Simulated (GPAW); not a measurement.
Li3Pr in GPAW: convergence with bands over the usual count

Input of the first run (bands over the usual count 0.72); the others differ in this setting and in those tied to it:

File run.py:

```python
from ase.dft.bandgap import bandgap
from ase.io import read, write
from ase.units import GPa
from gpaw import GPAW, PW

atoms = read('Li3Pr.xyz')
atoms.set_initial_magnetic_moments([2.0, 0.0, 0.0, 0.0])

calc = GPAW(mode=PW(800),
            xc='PBE',
            kpts={'size': (5, 5, 5), 'gamma': True},
            occupations={'name': 'fermi-dirac', 'width': 0.05},
            nbands=16,
            convergence={'density': 1e-05, 'energy': 1e-05},
            maxiter=100,
            txt='gpaw.txt')
atoms.calc = calc
energy = atoms.get_potential_energy()
forces = atoms.get_forces()
stress = atoms.get_stress()
calc.write('gs.gpw')
write('result.traj', atoms)
print(f'Energy: {energy:.6f} eV')
print('Forces (eV/A):')
print(forces.round(4))
print('Stress (GPa):', (stress / GPa).round(3))
print('Moments:', calc.get_magnetic_moments().round(3))
print('Fermi level:', round(calc.get_fermi_level(), 4), 'eV')
print(f'Gap: {bandgap(calc)[0]:.4f} eV, direct: {bandgap(calc, direct=True)[0]:.4f} eV')
```

The input Li3Pr.xyz:

```xyz
4
Lattice="0.0000000000 3.6786180000 3.6786180000 3.6786180000 0.0000000000 3.6786180000 3.6786180000 3.6786180000 0.0000000000" Properties=species:S:1:pos:R:3 pbc="T T T"
Pr     0.0000000000      0.0000000000      0.0000000000
Li     3.6786180000      3.6786180000      3.6786180000
Li     5.5179270000      5.5179270000      5.5179270000
Li     1.8393090000      1.8393090000      1.8393090000
```

Potentials or basis: GPAW PAW data sets (gpaw-data 1.2.1), pw.

Launch:

```sh
$ OMP_NUM_THREADS=1 python run.py
```

The cell comes from a database or a generator and needn't be the stable form of this composition.

Hardware: 1 thread of Arm Neoverse V1, on a shared host.

```
bands over the usual count  energy less the tightest run, at zero smearing (meV/atom)  SCF cycles  CPU time (s)  peak memory (GiB)
                      0.72                                                       0.00          53           180               0.29
                       0.8                                                       0.00          30           130                0.3
                       0.9                                                       0.00          34           160                0.3
                         1                                                       0.00          39           210               0.31
                       1.3                                                       0.00          32           220               0.32
                       1.7                                                       0.00          37           330               0.33
                       2.5                                                       0.00          41           530               0.37
```

Against the tightest run, the energy stays within 1 meV/atom from 0.72 on. The tightest run that finished is the yardstick and may itself not be fully converged.

Caveat, for the tightest run too: one-centre terms of the f shell are cut off; the magnetic or orbital state may not be the lowest; spin-orbit coupling is left out, which moves the levels of the heavy elements; without U or exact exchange the f levels are misplaced, which can close gaps and shift moments and volumes. The state reached can hang on the start; a lower one may exist.
